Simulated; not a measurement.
# BSe: one candidate of a structure search, part 3 of 3

Aim: relax a trial structure of BSe and see where it ends.

DFT PBE, scalar-relativistic, plane waves, PAW.

## 5. Second relaxation, mesh chosen anew

input.yaml reads:

```yaml
crystal:
  lattice:
    - [3.8820603132, 0.0, 0.0]
    - [0.0, 3.8820603132, 0.0]
    - [0.0, 0.0, 5.8124036638]
  atoms:
    - { symbol: B, position: [0.5, 0.5, 0.0] }
    - { symbol: B, position: [0.0, 0.0, 0.0] }
    - { symbol: Se, position: [0.5, 0.0, 0.1708746682] }
    - { symbol: Se, position: [0.0, 0.5, 0.8291253318] }
basis:
  ecutwfc: 420
kpoints:
  mp_grid: { grid: [12, 12, 8] }
hamiltonian:
  xc: pbe
scf:
  occupations: { method: gaussian, width: 0.1 }
output:
  forces: true
  stress: true
  eigenvalues: true
  write_density: true
  write_potential: true
  elf: true
  volumetric_format: npy
relax:
  adjacent_minimum: "off"
  f_tol: 0.01
  max_steps: 80
  cell: { stress_tol: 0.05 }
```

The run is started by

```bash
$ dft run input.yaml --threads 1 --pin off --max-ram 2560MiB --backend cpu --events-out ev --progress --plain --runs-dir out
```

Log, shortened:

```text
Warning: RAYON_NUM_THREADS=1 ignored (pool sized by the plan → 1); use --threads N
[...]
Pseudopotentials: kind: paw
Pseudopotential: B, paw, valence charge 3, recommended cutoff 420 eV (normal), B.paw
Pseudopotential: Se, paw, valence charge 16, recommended cutoff 420 eV (normal), Se.paw
Functional definition: PBE
[...]
Crystal: 4 atoms, lattice volume = 87.595 Å³
[...]
--- Relaxed structure (1 steps of the walk, 1 accepted, 1 SCFs on fresh bases) ---
  F+E_penalty+E_count = -11247.16933014 eV   max|allowed force component| = 2.283e-3 eV/Å   (the final SCF, on the basis selected at the relaxed cell)
  cell:  # Å, volume = 87.5952 Å³
    - [3.8820603132, 0.0, 0.0]
    - [0.0, 3.8820603132, 0.0]
    - [0.0, 0.0, 5.8124036638]
  atoms:
    - { symbol: B, position: [0.5, 0.5, 0.0] }
    - { symbol: B, position: [0.0, 0.0, 0.0] }
    - { symbol: Se, position: [0.5, 0.0, 0.1708746682] }
    - { symbol: Se, position: [0.0, 0.5, 0.8291253318000001] }
```

Wall time 31 s (1 thread of Arm Neoverse V2, shared host); peak memory 0.5 GiB.

Relaxation path:

| step | E - E(step 1) (eV/cell) | largest force component (eV/Å) | pressure (GPa) | volume (Å³) |
| --- | --- | --- | --- | --- |
| 1 | 0.0000 | 0.0022 | 0.02 | 87.60 |
| 2 | 0.0000 | 0.0023 | 0.02 | 87.60 |

Step 1 is the start. Step 2 repeats the geometry before it on a plane-wave basis chosen anew for that cell, so its energy need not be comparable with the rows above.

|  | before | after | change |
| --- | --- | --- | --- |
| a (Å) | 3.882 | 3.882 | 0.0 % |
| b (Å) | 3.882 | 3.882 | 0.0 % |
| c (Å) | 5.812 | 5.812 | 0.0 % |
| volume (Å³/atom) | 21.90 | 21.90 | 0.0 % |
| shortest distance (Å) | 2.180 | 2.180 | 0.0 % |
| space group (0.01 Å) | P4/nmm | P4/nmm | same |

Forces and stress were held to the start's 16 operations: a distortion of lower symmetry was not tested.

Density in a lattice plane of the grid's cell (edges 3.88 and 5.81 Å, at 0.000 of the third edge), which holds B and Se.

Ten even steps from ' ' (0.00 e/Å³) to '@' (37.24 e/Å³):
```
                                
                                
                                
                                
                                
                                
                                
                                
                                
                                
                                
                                
                                
                                
              ..::..            
            ..++@@++..          
            ..**@@**..          
              ..::..            
                                
                                
```
Columns run along the first of these edges and rows up along the second, over one cell in 16 and 20 even steps from the bottom left corner. Atoms in the plane (fractional): B at (0.00, 0.00), Se at (0.50, 0.17).

ELF in the same plane.

Values, 12 rows by 8 columns:
```
0.43 0.56 0.38 0.27 0.37 0.27 0.38 0.56
0.67 0.52 0.17 0.05 0.05 0.05 0.17 0.52
0.24 0.17 0.05 0.01 0.01 0.01 0.05 0.17
0.04 0.03 0.01 0.00 0.00 0.00 0.01 0.03
0.01 0.01 0.00 0.01 0.01 0.01 0.00 0.01
0.00 0.01 0.03 0.25 0.43 0.25 0.03 0.01
0.01 0.07 0.48 0.81 0.88 0.81 0.48 0.07
0.04 0.20 0.72 0.88 0.91 0.88 0.72 0.20
0.24 0.38 0.72 0.79 0.66 0.79 0.72 0.38
0.67 0.69 0.74 0.52 0.10 0.52 0.74 0.69
0.43 0.80 0.79 0.70 0.51 0.70 0.79 0.80
0.02 0.45 0.69 0.64 0.68 0.64 0.69 0.45
```
Columns run along the first of these edges and rows up along the second, over one cell in 8 and 12 even steps from the bottom left corner. Atoms in the plane (fractional): B at (0.00, 0.00), Se at (0.50, 0.17).

Both are smooth fields of the valence electrons: close to the nuclei they are not physical.

The highest ELF values outside the cores: 0.91 beside Se, off the lines to its neighbours, 0.9 Å from Se; 0.85 on the B–Se line, 0.7 Å from B; 0.71 in the shell around Se, 0.8 Å from Se.

## 6. Changed: dr2_threshold 1.0e-06, eigensolver.kind davidson

input.yaml: that of step 5 with these lines changed.

```diff
@@ -18,14 +18,7 @@
   occupations: { method: gaussian, width: 0.1 }
+  convergence: { dr2_threshold: 1.0e-06 }
+  eigensolver: { kind: davidson }
 output:
   forces: true
+  eigenvalues: true
   stress: true
-  eigenvalues: true
-  write_density: true
-  write_potential: true
-  elf: true
-  volumetric_format: npy
-relax:
-  adjacent_minimum: "off"
-  f_tol: 0.01
-  max_steps: 80
-  cell: { stress_tol: 0.05 }
```

The run is started by

```bash
$ dft run input.yaml --threads 1 --pin off --max-ram 2560MiB --backend cpu --events-out ev --progress --plain --runs-dir out
```

Log, shortened:

```text
Warning: scf.convergence.dr2_threshold = 1e-6 eV is looser than this run's default, which is 1e-7 eV or tighter. The error in the forces grows as the threshold's square root, so leave the key out unless less accurate forces are enough
Warning: output.stress: scf.convergence.dr2_threshold = 1e-6 eV is looser than the 4e-10 eV advised for a printed stress (1e-10 eV for each atom of the cell: 4). What an SCF threshold leaves in a stress goes as its square root, and in the free energy as the threshold itself, and one [...]
Warning: RAYON_NUM_THREADS=1 ignored (pool sized by the plan → 1); use --threads N
[...]
Pseudopotentials: kind: paw
[...]
SCF converged after 7 iterations
Free energy (F): -11247.169330 eV
[...]
E sigma→0 (E₀):  -11247.168290 eV
Entropy (-TS):   -0.002079 eV (-0.520 meV/atom)
Fermi energy:    6.134229 eV
[...]
--- Forces (eV/Å), atoms counted from 1 ---
  atom   1  B      0.00000000     0.00000000     0.00000000
  atom   2  B      0.00000000     0.00000000     0.00000000
  atom   3  Se     0.00000000     0.00000000     0.00224323
  atom   4  Se     0.00000000     0.00000000    -0.00224323
[...]
--- Stress (GPa, compression-positive) ---
        0.011655       0.000000       0.000000
        0.000000       0.011655       0.000000
        0.000000       0.000000       0.021593
  P = ⅓ Tr σ = 0.0150 GPa (0.150 kbar)
--- Band table (eV; the first three rows and the last of 140) ---
[... band rows left out ...]
[...]
```

It took 18 s on 1 thread of Arm Neoverse V2, shared host; peak memory 0.42 GiB.

```csv
run,ending,energy change,pressure (GPa),gap (eV),force (eV/Å),cycles,time
step 5,converged,0,0.0,0.00,0.00,-,31 s
variant,converged,0.0 meV/atom,0.0,0.00,0.00,7,18 s
```

With the changed convergence setting and solver the energy agrees within 0.5 meV/atom.

## 7. Results

This closing draws on all 3 parts. Changes of volume or cell count from the first structure of part 1.

| quantity | value |
| --- | --- |
| symmetry at the end (tolerance 0.05 Å) | space group P4/nmm (No. 129) |
| conventional cell | a = 3.882 Å, b = 3.882 Å, c = 5.812 Å, α = 90.00°, β = 90.00°, γ = 90.00° |
| volume | 21.90 Å³/atom |
| energy over the elements | +0.70 eV/atom |
| gap on the mesh | none (metal) |

What this shows: The space group P4/nmm (No. 129) is kept, and the volume per atom grows by 25.1 % from the first guess. With a positive formation energy it can't be a ground state. No finished test with a distortion of lower symmetry is shown, so the end may be a saddle point. Spin polarisation is off in the runs that give these values; a magnetic solution could lie lower. Layers here are held mostly by dispersion, which this level lacks, so their spacing and the stiffness across them are unreliable there.
